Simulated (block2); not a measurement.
# As2 (SMILES [As]#[As]) at DMRG/STO-3G, part 2 of 2

block2 0.5.4. The steps go on from the part before.

## (3) The distorted shape: the energy at DMRG/STO-3G

Contents of prepare.py:

```python
from pyscf import ao2mo, cc, dft, gto, mcscf, mp, scf
from pyscf.tools import fcidump

mol = gto.M(atom="""
As     0.000000     0.000000    -0.624210
As     0.000000     0.000000     2.091490
""", basis="sto-3g", verbose=4, max_memory=2000)
print("nao                      = %d" % (mol.nao))
mf = scf.RHF(mol)
mf.conv_tol = 1e-10
mf.max_cycle = 200
mf.kernel()
if not mf.converged:
    mf = mf.newton().run(mf.mo_coeff, mf.mo_occ)
print(f"E(HF)                    = {mf.e_tot:.10f}")
ref = mf
pt = mp.MP2(ref, frozen=18).run()
mycc = cc.CCSD(ref, frozen=18)
mycc.max_cycle = 150
mycc.kernel()
print("E(MP2)                   = %.10f" % (pt.e_tot))
if mycc.converged:
    print(f"E(CCSD)                  = {mycc.e_tot:.10f}")
    print(f"CCSD(T) total energy     = {mycc.e_tot + mycc.ccsd_t():.10f}")
    print("T1 diagnostic            = %.4f" % (mycc.get_t1_diagnostic()))
ks = dft.RKS(mol, xc="b3lyp").set(conv_tol=1e-9, verbose=3).run()
if ks.converged:
    print("E(B3LYP)                 = %.8f" % (ks.e_tot))
ks = dft.RKS(mol, xc="pbe0").set(conv_tol=1e-9, verbose=3).run()
if ks.converged:
    print(f"E(PBE0)                  = {ks.e_tot:.8f}")
ks = dft.RKS(mol, xc="hse06").set(conv_tol=1e-9, verbose=3).run()
if ks.converged:
    print(f"E(HSE06)                 = {ks.e_tot:.8f}")
ks = dft.RKS(mol, xc="lda,vwn5").set(conv_tol=1e-9, verbose=3).run()
if ks.converged:
    print(f"E(SVWN5)                 = {ks.e_tot:.8f}")
occ_no, mo = mcscf.addons.make_natural_orbitals(mp.MP2(mf, frozen=18).run())
mf.mo_coeff = mo
cas = mcscf.CASCI(mf, 18, 30)
h1, ecore = cas.get_h1eff()
fcidump.from_integrals("FCIDUMP", h1, cas.get_h2eff(), 18, 30, nuc=ecore, ms=0)
ci = mcscf.CASCI(mf, 18, (15, 15))
ci.fix_spin_(ss=0)
ci.fcisolver.conv_tol = 1e-10
ci.fcisolver.max_cycle = 200
ci.kernel()
print("exact diagonalisation    = %.10f" % (ci.e_tot))
```

Contents of dmrg.conf:

```
sym c1
orbitals FCIDUMP
nelec 30
spin 0
irrep 1
occ 2 2 2 2 2 2 2 2 2 2 2 2 2 2 2 0 0 0
cbias 0.3
schedule
0 300 1E-09 1E-04
2 400 1E-09 1E-05
5 400 1E-10 0.0
end
maxiter 11
sweep_tol 1E-07
gaopt default
mem 2g
num_thrds 1
prefix ./tmp
outputlevel 2
onepdm
```

Started as:

```
$ python prepare.py && block2main dmrg.conf
```

What it wrote:

```text
$ python prepare.py

[INPUT] verbose = 4
[INPUT] num. atoms = 2
[INPUT] num. electrons = 66
[INPUT] charge = 0
[INPUT] spin (= nelec alpha-beta = 2S) = 0
[INPUT] symmetry False subgroup None
[INPUT] Mole.unit = angstrom
[INPUT] Symbol           X                Y                Z      unit          X                Y                Z       unit  Magmom
[INPUT]  1 As     0.000000000000   0.000000000000  -0.624210000000 AA    0.000000000000   0.000000000000  -1.179585944215 Bohr   0.0
[INPUT]  2 As     0.000000000000   0.000000000000   2.091490000000 AA    0.000000000000   0.000000000000   3.952343292267 Bohr   0.0

nuclear repulsion = 212.200899470442
number of shells = 16
number of NR pGTOs = 108
number of NR cGTOs = 36
basis = sto-3g
ecp = {}
CPU time:         0.57
nao                      = 36

******** <class 'pyscf.scf.hf.RHF'> ********
method = RHF
initial guess = minao
damping factor = 0
level_shift factor = 0
DIIS = <class 'pyscf.scf.diis.CDIIS'>
diis_start_cycle = 1
diis_space = 8
diis_damp = 0
SCF conv_tol = 1e-10
SCF conv_tol_grad = None
SCF max_cycles = 200
direct_scf = True
direct_scf_tol = 1e-13
chkfile to save SCF result = tmpbgmlblt_
max_memory 2000 MB (current use 106 MB)
Set gradient conv threshold to 1e-05
Initial guess from minao.
init E= -4411.86607558093
  HOMO = -0.523503217389539  LUMO = -0.43966632559531  gap/eV = 2.28132
cycle= 1 E= -4418.3345145727  delta_E= -6.47  |g|= 0.236  |ddm|= 2.41
  HOMO = -0.132418118418957  LUMO = 0.110864523378838  gap/eV = 6.62006
cycle= 2 E= -4418.34431310688  delta_E= -0.0098  |g|= 0.0198  |ddm|= 0.225
  HOMO = -0.137631790575579  LUMO = 0.106973227301121  gap/eV = 6.65604
cycle= 3 E= -4418.34453828125  delta_E= -0.000225  |g|= 0.00266  |ddm|= 0.0456
  HOMO = -0.138383846110937  LUMO = 0.106450218826703  gap/eV = 6.66227
cycle= 4 E= -4418.34454375915  delta_E= -5.48e-06  |g|= 0.000112  |ddm|= 0.00831
  HOMO = -0.138387187984043  LUMO = 0.106448098905425  gap/eV = 6.66231
cycle= 5 E= -4418.34454376549  delta_E= -6.34e-09  |g|= 2.25e-05  |ddm|= 0.000174
  HOMO = -0.138385672280656  LUMO = 0.106449008757903  gap/eV = 6.66229
cycle= 6 E= -4418.34454376577  delta_E= -2.8e-10  |g|= 3.06e-07  |ddm|= 4.59e-05
  HOMO = -0.138385664199997  LUMO = 0.106449014355826  gap/eV = 6.66229
cycle= 7 E= -4418.34454376577  delta_E=    0  |g|= 6.11e-08  |ddm|= 4.56e-07
  HOMO = -0.138385664567905  LUMO = 0.106449013805311  gap/eV = 6.66229
Extra cycle  E= -4418.34454376577  delta_E= -1.82e-12  |g|= 1.86e-08  |ddm|= 8.29e-08
converged SCF energy = -4418.34454376577
E(HF)                    = -4418.3445437658

******** <class 'pyscf.mp.mp2.RMP2'> ********
nocc = 15, nmo = 18
frozen orbitals 18
max_memory 2000 MB (current use 123 MB)
E(RMP2) = -4418.63091371406  E_corr = -0.286369948281694
E(SCS-RMP2) = -4418.61916535056  E_corr = -0.274621584783933
E_corr(same-spin) = -0.079641176716269
E_corr(oppo-spin) = -0.206728771565425

******** <class 'pyscf.cc.ccsd.CCSD'> ********
CC2 = 0
CCSD nocc = 15, nmo = 18
frozen orbitals 18
max_cycle = 150
direct = 0
conv_tol = 1e-07
conv_tol_normt = 1e-05
diis_space = 6
diis_start_cycle = 0
diis_start_energy_diff = 1e+09
max_memory 2000 MB (current use 123 MB)
Init t2, MP2 energy = -4418.63091371403  E_corr(MP2) -0.286369948250468
Init E_corr(CCSD) = -0.286369948250468
cycle = 1  E_corr(CCSD) = -0.114847531525478  dE = 0.171522417  norm(t1,t2) = 0.247427
cycle = 2  E_corr(CCSD) = -0.24985898409605  dE = -0.135011453  norm(t1,t2) = 0.270646
cycle = 3  E_corr(CCSD) = -0.191112950677173  dE = 0.0587460334  norm(t1,t2) = 0.115831
cycle = 4  E_corr(CCSD) = -0.218839414425346  dE = -0.0277264637  norm(t1,t2) = 0.0910852
cycle = 5  E_corr(CCSD) = -0.249139908507205  dE = -0.0303004941  norm(t1,t2) = 0.0733458
cycle = 6  E_corr(CCSD) = -0.253141535398296  dE = -0.00400162689  norm(t1,t2) = 0.00861541
cycle = 7  E_corr(CCSD) = -0.260504836659552  dE = -0.00736330126  norm(t1,t2) = 0.00993136
cycle = 8  E_corr(CCSD) = -0.255319616939446  dE = 0.00518521972  norm(t1,t2) = 0.00666536
cycle = 9  E_corr(CCSD) = -0.256938598643398  dE = -0.0016189817  norm(t1,t2) = 0.00746626
cycle = 10  E_corr(CCSD) = -0.256473827489998  dE = 0.000464771153  norm(t1,t2) = 0.00118073
cycle = 11  E_corr(CCSD) = -0.256607153427242  dE = -0.000133325937  norm(t1,t2) = 0.000373219
cycle = 12  E_corr(CCSD) = -0.256683528513673  dE = -7.63750864e-05  norm(t1,t2) = 0.00016619
cycle = 13  E_corr(CCSD) = -0.256695352616106  dE = -1.18241024e-05  norm(t1,t2) = 3.16386e-05
cycle = 14  E_corr(CCSD) = -0.256687705169831  dE = 7.64744627e-06  norm(t1,t2) = 1.81826e-05
cycle = 15  E_corr(CCSD) = -0.256687771115545  dE = -6.59457136e-08  norm(t1,t2) = 2.66411e-06
CCSD converged
E(CCSD) = -4418.60123153689  E_corr = -0.2566877711155446
E(MP2)                   = -4418.6309137141
E(CCSD)                  = -4418.6012315369
CCSD(T) correction = -0.00178179879121393
CCSD(T) total energy     = -4418.6030133357
T1 diagnostic            = 0.0041
radial grids:
    Treutler-Ahlrichs [JCP 102, 346 (1995); DOI:10.1063/1.469408] (M4) radial grids

becke partition: Becke, JCP 88, 2547 (1988); DOI:10.1063/1.454033
pruning grids: <function nwchem_prune at 0xf5089de44180>
grids dens level: 3
symmetrized grids: False
atomic radii adjust function: <function treutler_atomic_radii_adjust at 0xf5089de44680>
tot grids = 40848
converged SCF energy = -4420.99946048082
E(B3LYP)                 = -4420.99946048
radial grids:
    Treutler-Ahlrichs [JCP 102, 346 (1995); DOI:10.1063/1.469408] (M4) radial grids

becke partition: Becke, JCP 88, 2547 (1988); DOI:10.1063/1.454033
[... 43 lines left out ...]
sorting_mo_energy = False
[... 91 lines left out ...]
 --> Site =    1-   2 .. Mmps =   10 Ndav =  14 E =  -4417.2403085919 Error = 0.00e+00 FLOPS = 8.16e+08 Tdav = 0.00 T = 0.01
[... 3 lines left out ...]
 --> Site =    5-   6 .. Mmps =  300 Ndav =  18 E =  -4418.5917139859 Error = 1.14e-11 FLOPS = 3.80e+09 Tdav = 5.25 T = 5.57
[... 3 lines left out ...]
 --> Site =    9-  10 .. Mmps =  300 Ndav =   6 E =  -4418.5918317432 Error = 8.46e-11 FLOPS = 3.68e+09 Tdav = 1.50 T = 2.70
[... 3 lines left out ...]
 --> Site =   13-  14 .. Mmps =  262 Ndav =   1 E =  -4418.5918349226 Error = 5.60e-14 FLOPS = 2.12e+09 Tdav = 0.03 T = 0.30
[... 12 lines left out ...]
 <-- Site =   16-  17 .. Mmps =    3 Ndav =   1 E =  -4418.5918349226 Error = 0.00e+00 FLOPS = 4.65e+08 Tdav = 0.00 T = 0.00
[... 3 lines left out ...]
 <-- Site =   12-  13 .. Mmps =  129 Ndav =   1 E =  -4418.5918349226 Error = 1.71e-14 FLOPS = 2.85e+09 Tdav = 0.04 T = 0.15
[... 3 lines left out ...]
 <-- Site =    8-   9 .. Mmps =  300 Ndav =   5 E =  -4418.5918359058 Error = 1.00e-12 FLOPS = 3.89e+09 Tdav = 1.93 T = 3.43
[... 3 lines left out ...]
 <-- Site =    4-   5 .. Mmps =  300 Ndav =   3 E =  -4418.5918386946 Error = 5.01e-11 FLOPS = 3.49e+09 Tdav = 0.33 T = 0.78
[... 3 lines left out ...]
 <-- Site =    0-   1 .. Mmps =   12 Ndav =   1 E =  -4418.5918386946 Error = 2.29e-16 FLOPS = 6.16e+08 Tdav = 0.00 T = 0.01
[... 12 lines left out ...]
 --> Site =    3-   4 .. Mmps =  105 Ndav =   1 E =  -4418.5918386946 Error = 1.30e-14 FLOPS = 2.76e+09 Tdav = 0.04 T = 0.12
[... 3 lines left out ...]
 --> Site =    7-   8 .. Mmps =  400 Ndav =   1 E =  -4418.5918386946 Error = 2.74e-11 FLOPS = 4.06e+09 Tdav = 0.98 T = 2.27
[... 3 lines left out ...]
 --> Site =   11-  12 .. Mmps =  400 Ndav =   1 E =  -4418.5918386948 Error = 2.51e-12 FLOPS = 3.36e+09 Tdav = 0.16 T = 1.14
[... 3 lines left out ...]
 --> Site =   15-  16 .. Mmps =   52 Ndav =   1 E =  -4418.5918386948 Error = 1.20e-14 FLOPS = 1.17e+09 Tdav = 0.00 T = 0.05
[... 12 lines left out ...]
 <-- Site =   14-  15 .. Mmps =   30 Ndav =   1 E =  -4418.5918386948 Error = 9.69e-16 FLOPS = 1.82e+09 Tdav = 0.01 T = 0.05
[... 3 lines left out ...]
 <-- Site =   10-  11 .. Mmps =  257 Ndav =   1 E =  -4418.5918386948 Error = 6.17e-14 FLOPS = 3.70e+09 Tdav = 0.33 T = 0.80
[... 3 lines left out ...]
 <-- Site =    6-   7 .. Mmps =  400 Ndav =   1 E =  -4418.5918386948 Error = 1.37e-12 FLOPS = 3.99e+09 Tdav = 0.91 T = 2.48
[... 3 lines left out ...]
 <-- Site =    2-   3 .. Mmps =  209 Ndav =   1 E =  -4418.5918386948 Error = 9.23e-14 FLOPS = 1.87e+09 Tdav = 0.02 T = 0.31
[... 12 lines left out ...]
 --> Site =    1-   2 .. Mmps =   10 Ndav =   1 E =  -4418.5918386948 Error = 0.00e+00 FLOPS = 1.23e+09 Tdav = 0.00 T = 0.02
[... 3 lines left out ...]
 --> Site =    5-   6 .. Mmps =  358 Ndav =   1 E =  -4418.5918386948 Error = 2.56e-13 FLOPS = 3.77e+09 Tdav = 0.44 T = 0.88
[... 3 lines left out ...]
 --> Site =    9-  10 .. Mmps =  400 Ndav =   1 E =  -4418.5918386948 Error = 5.65e-12 FLOPS = 3.89e+09 Tdav = 0.54 T = 2.82
[... 3 lines left out ...]
 --> Site =   13-  14 .. Mmps =  254 Ndav =   1 E =  -4418.5918386948 Error = 1.29e-13 FLOPS = 2.37e+09 Tdav = 0.05 T = 0.59
[... 12 lines left out ...]
 <-- Site =   16-  17 .. Mmps =    3 Ndav =   1 E =  -4418.5918386948 Error = 0.00e+00 FLOPS = 4.56e+08 Tdav = 0.00 T = 0.00
[... 3 lines left out ...]
 <-- Site =   12-  13 .. Mmps =   96 Ndav =   2 E =  -4418.5918386949 Error = 6.70e-15 FLOPS = 3.05e+09 Tdav = 0.17 T = 0.35
[... 3 lines left out ...]
 <-- Site =    8-   9 .. Mmps =  205 Ndav =   2 E =  -4418.5918386950 Error = 4.28e-14 FLOPS = 4.11e+09 Tdav = 0.76 T = 1.25
[... 2 lines left out ...]
 <-- Site =    5-   6 .. Mmps =  234 Ndav =   2 E =  -4418.5918386954 Error = 4.73e-14 FLOPS = 3.93e+09 Tdav = 0.71 T = 1.13
 <-- Site =    4-   5 .. Mmps =  174 Ndav =   1 E =  -4418.5918386954 Error = 5.43e-14 FLOPS = 3.54e+09 Tdav = 0.10 T = 0.37
 <-- Site =    3-   4 .. Mmps =   94 Ndav =   1 E =  -4418.5918386954 Error = 6.15e-15 FLOPS = 2.78e+09 Tdav = 0.03 T = 0.14
 <-- Site =    2-   3 .. Mmps =   35 Ndav =   1 E =  -4418.5918386954 Error = 1.24e-17 FLOPS = 1.89e+09 Tdav = 0.00 T = 0.03
 <-- Site =    1-   2 .. Mmps =   10 Ndav =   1 E =  -4418.5918386954 Error = 3.26e-18 FLOPS = 5.33e+08 Tdav = 0.00 T = 0.01
 <-- Site =    0-   1 .. Mmps =    3 Ndav =   1 E =  -4418.5918386954 Error = 3.55e-17 FLOPS = 4.53e+07 Tdav = 0.00 T = 0.00
[... 8 lines left out ...]
Final canonical form =  CRRRRRRRRRRRRRRRRR 0
DMRG Energy = -4418.591838695365368
npdm string = ['(C+D)0']

Build NPDM MPO | Nsites =    18 | Nmaxops =  2 | SymbolFree = T | Cutoff = 0.00e+00
 Site =     0 /    18 .. L =        4 R =        1 M =            0 Tmid = 0.000 T = 0.000
 Site =     1 /    18 .. L =        4 R =       35 M =           35 Tmid = 0.000 T = 0.000
 Site =     2 /    18 .. L =        4 R =       33 M =           33 Tmid = 0.000 T = 0.000
 Site =     3 /    18 .. L =        4 R =       31 M =           31 Tmid = 0.000 T = 0.000
 Site =     4 /    18 .. L =        4 R =       29 M =           29 Tmid = 0.000 T = 0.000
 Site =     5 /    18 .. L =        4 R =       27 M =           27 Tmid = 0.000 T = 0.000
 Site =     6 /    18 .. L =        4 R =       25 M =           25 Tmid = 0.000 T = 0.000
 Site =     7 /    18 .. L =        4 R =       23 M =           23 Tmid = 0.000 T = 0.000
 Site =     8 /    18 .. L =        4 R =       21 M =           21 Tmid = 0.000 T = 0.000
 Site =     9 /    18 .. L =        4 R =       19 M =           19 Tmid = 0.000 T = 0.000
 Site =    10 /    18 .. L =        4 R =       17 M =           17 Tmid = 0.000 T = 0.000
 Site =    11 /    18 .. L =        4 R =       15 M =           15 Tmid = 0.000 T = 0.000
 Site =    12 /    18 .. L =        4 R =       13 M =           13 Tmid = 0.000 T = 0.000
 Site =    13 /    18 .. L =        4 R =       11 M =           11 Tmid = 0.000 T = 0.000
 Site =    14 /    18 .. L =        4 R =        9 M =            9 Tmid = 0.000 T = 0.000
 Site =    15 /    18 .. L =        4 R =        7 M =            7 Tmid = 0.000 T = 0.000
 Site =    16 /    18 .. L =        4 R =        5 M =            5 Tmid = 0.000 T = 0.000
 Site =    17 /    18 .. L =        1 R =        4 M =            4 Tmid = 0.000 T = 0.000
Ttotal =      0.001

Environment initialization | Nsites =    18 | Center =     0
 INIT-R <-- Site =   15 ..  Bmem =    80 B Rmem =    80 B T = 0.00
 INIT-R <-- Site =   14 ..  Bmem =    80 B Rmem =   800 B T = 0.00
 INIT-R <-- Site =   13 ..  Bmem =   800 B Rmem = 8.36 KB T = 0.00
 INIT-R <-- Site =   12 ..  Bmem = 8.36 KB Rmem = 38.4 KB T = 0.00
 INIT-R <-- Site =   11 ..  Bmem = 38.4 KB Rmem =  167 KB T = 0.00
 INIT-R <-- Site =   10 ..  Bmem =  167 KB Rmem =  400 KB T = 0.00
 INIT-R <-- Site =    9 ..  Bmem =  400 KB Rmem =  756 KB T = 0.01
 INIT-R <-- Site =    8 ..  Bmem =  756 KB Rmem =  770 KB T = 0.01
 INIT-R <-- Site =    7 ..  Bmem =  770 KB Rmem = 1.27 MB T = 0.02
 INIT-R <-- Site =    6 ..  Bmem = 1.27 MB Rmem = 2.07 MB T = 0.03
 INIT-R <-- Site =    5 ..  Bmem = 2.07 MB Rmem = 3.10 MB T = 0.05
 INIT-R <-- Site =    4 ..  Bmem = 3.10 MB Rmem = 2.10 MB T = 0.05
 INIT-R <-- Site =    3 ..  Bmem = 2.10 MB Rmem = 1.19 MB T = 0.03
 INIT-R <-- Site =    2 ..  Bmem = 1.19 MB Rmem =  369 KB T = 0.01
 INIT-R <-- Site =    1 ..  Bmem =  369 KB Rmem = 50.6 KB T = 0.00
 INIT-R <-- Site =    0 ..  Bmem = 50.6 KB Rmem = 5.16 KB T = 0.00
Time init sweep =        0.232 | MaxBmem = 3.10 MB | MaxRmem = 2.10 MB
 | Tread = 0.000 | Twrite = 0.019 | Tfpread = 0.000 | Tfpwrite = 0.016 | data = 12.2 MB | cpsd = 9.20 MB | Tasync = 0.000

Expectation | Direction =  forward | BRA bond dimension =  400 | KET bond dimension =  400
 --> Site =    0-   1 .. Nterms =           35 Error =  0.000000000000/ 0.000000000000 FLOPS = 1.25e+07 Tmult = 0.00 T = 0.00
 --> Site =    1-   2 .. Nterms =           33 Error =  0.000000000000/ 0.000000000000 FLOPS = 2.75e+08 Tmult = 0.00 T = 0.00
 --> Site =    2-   3 .. Nterms =           31 Error =  0.000000000000/ 0.000000000000 FLOPS = 1.16e+09 Tmult = 0.00 T = 0.01
 --> Site =    3-   4 .. Nterms =           29 Error =  0.000000000000/ 0.000000000000 FLOPS = 2.15e+09 Tmult = 0.00 T = 0.01
 --> Site =    4-   5 .. Nterms =           27 Error =  0.000000000000/ 0.000000000000 FLOPS = 2.50e+09 Tmult = 0.01 T = 0.02
 --> Site =    5-   6 .. Nterms =           25 Error =  0.000000000000/ 0.000000000000 FLOPS = 3.12e+09 Tmult = 0.01 T = 0.04
 --> Site =    6-   7 .. Nterms =           23 Error =  0.000000000000/ 0.000000000000 FLOPS = 3.82e+09 Tmult = 0.01 T = 0.05
 --> Site =    7-   8 .. Nterms =           21 Error =  0.000000000000/ 0.000000000000 FLOPS = 3.94e+09 Tmult = 0.01 T = 0.08
 --> Site =    8-   9 .. Nterms =           19 Error =  0.000000000000/ 0.000000000000 FLOPS = 3.78e+09 Tmult = 0.01 T = 0.07
 --> Site =    9-  10 .. Nterms =           17 Error =  0.000000000000/ 0.000000000000 FLOPS = 3.72e+09 Tmult = 0.01 T = 0.04
 --> Site =   10-  11 .. Nterms =           15 Error =  0.000000000000/ 0.000000000000 FLOPS = 3.40e+09 Tmult = 0.00 T = 0.03
 --> Site =   11-  12 .. Nterms =           13 Error =  0.000000000000/ 0.000000000000 FLOPS = 3.20e+09 Tmult = 0.00 T = 0.03
 --> Site =   12-  13 .. Nterms =           11 Error =  0.000000000000/ 0.000000000000 FLOPS = 2.46e+09 Tmult = 0.00 T = 0.02
 --> Site =   13-  14 .. Nterms =            9 Error =  0.000000000000/ 0.000000000000 FLOPS = 1.55e+09 Tmult = 0.00 T = 0.01
 --> Site =   14-  15 .. Nterms =            7 Error =  0.000000000000/ 0.000000000000 FLOPS = 5.78e+08 Tmult = 0.00 T = 0.01
 --> Site =   15-  16 .. Nterms =            5 Error =  0.000000000000/ 0.000000000000 FLOPS = 2.21e+08 Tmult = 0.00 T = 0.01
 --> Site =   16-  17 .. Nterms =            4 Error =  0.000000000000/ 0.000000000000 FLOPS = 5.82e+07 Tmult = 0.00 T = 0.00
Time elapsed =      0.416
Time sweep =        0.416 | 220 MFLOP/SWP
 | Dmem = 3.52 MB (11%) | Imem = 9.21 KB (92%) | Hmem = 36.8 MB | Wmem = 431 KB | MaxBmem = 805 KB | MaxRmem = 717 KB
 | Tread = 0.020 | Twrite = 0.008 | Tfpread = 0.018 | Tfpwrite = 0.005 | data = 3.88 MB | cpsd = 2.47 MB | Tasync = 0.000
 | Trot = 0.064 | Tctr = 0.001 | Tint = 0.000 | Tmid = 0.000 | Tdctr = 0.000 | Tdiag = 0.002 | Tinfo = 0.005
 | Teff = 0.069 | Texpt = 0.068 | Tblk = 0.327 | Tmve = 0.088

NPDM Sorting | Nsites =    18 | Nmaxops =  2 | DotSite = 2 | SymbolFree = T | Compressed = T | LowMem = F | Mem = 2.53 KB
 Site =     0 ..  T = 0.000
 Site =     1 ..  T = 0.000
 Site =     2 ..  T = 0.000
 Site =     3 ..  T = 0.000
 Site =     4 ..  T = 0.000
 Site =     5 ..  T = 0.000
 Site =     6 ..  T = 0.000
 Site =     7 ..  T = 0.000
 Site =     8 ..  T = 0.000
 Site =     9 ..  T = 0.000
 Site =    10 ..  T = 0.000
 Site =    11 ..  T = 0.000
 Site =    12 ..  T = 0.000
 Site =    13 ..  T = 0.000
 Site =    14 ..  T = 0.000
 Site =    15 ..  T = 0.000
 Site =    16 ..  T = 0.000
Ttotal =      0.001

DMRG OCC =   2.000 2.000 2.000 2.000 2.000 2.000 2.000 2.000 2.000 2.000 1.996 1.992 1.864 1.425 1.425 0.577 0.577 0.144
```

It took 3.9 min on 1 thread of Arm Neoverse V1, shared host; peak memory 0.56 GiB.

## (4) What came out

The summary covers parts 1 to 2.

Level: DMRG/STO-3G, 18 core orbitals frozen.

```
                                                           quantity           value
                                   run 1, DMRG/STO-3G: total energy  -4418.67721 Eh
                 run 1, DMRG/STO-3G: T1 diagnostic of the CCSD step           0.003
                                      distorted shape: total energy  -4418.59184 Eh
                    distorted shape: T1 diagnostic of the CCSD step           0.004
energy change with the As1–As2 bond stretched from 2.089 to 2.716 Å        2.323 eV
```

In words: With the As1–As2 bond stretched from 2.089 to 2.716 Å the energy rises by 2.32 eV (54 kcal/mol). The first shape isn't relaxed at this level, so the change isn't measured from a minimum. The minimal basis adds a large error of its own.
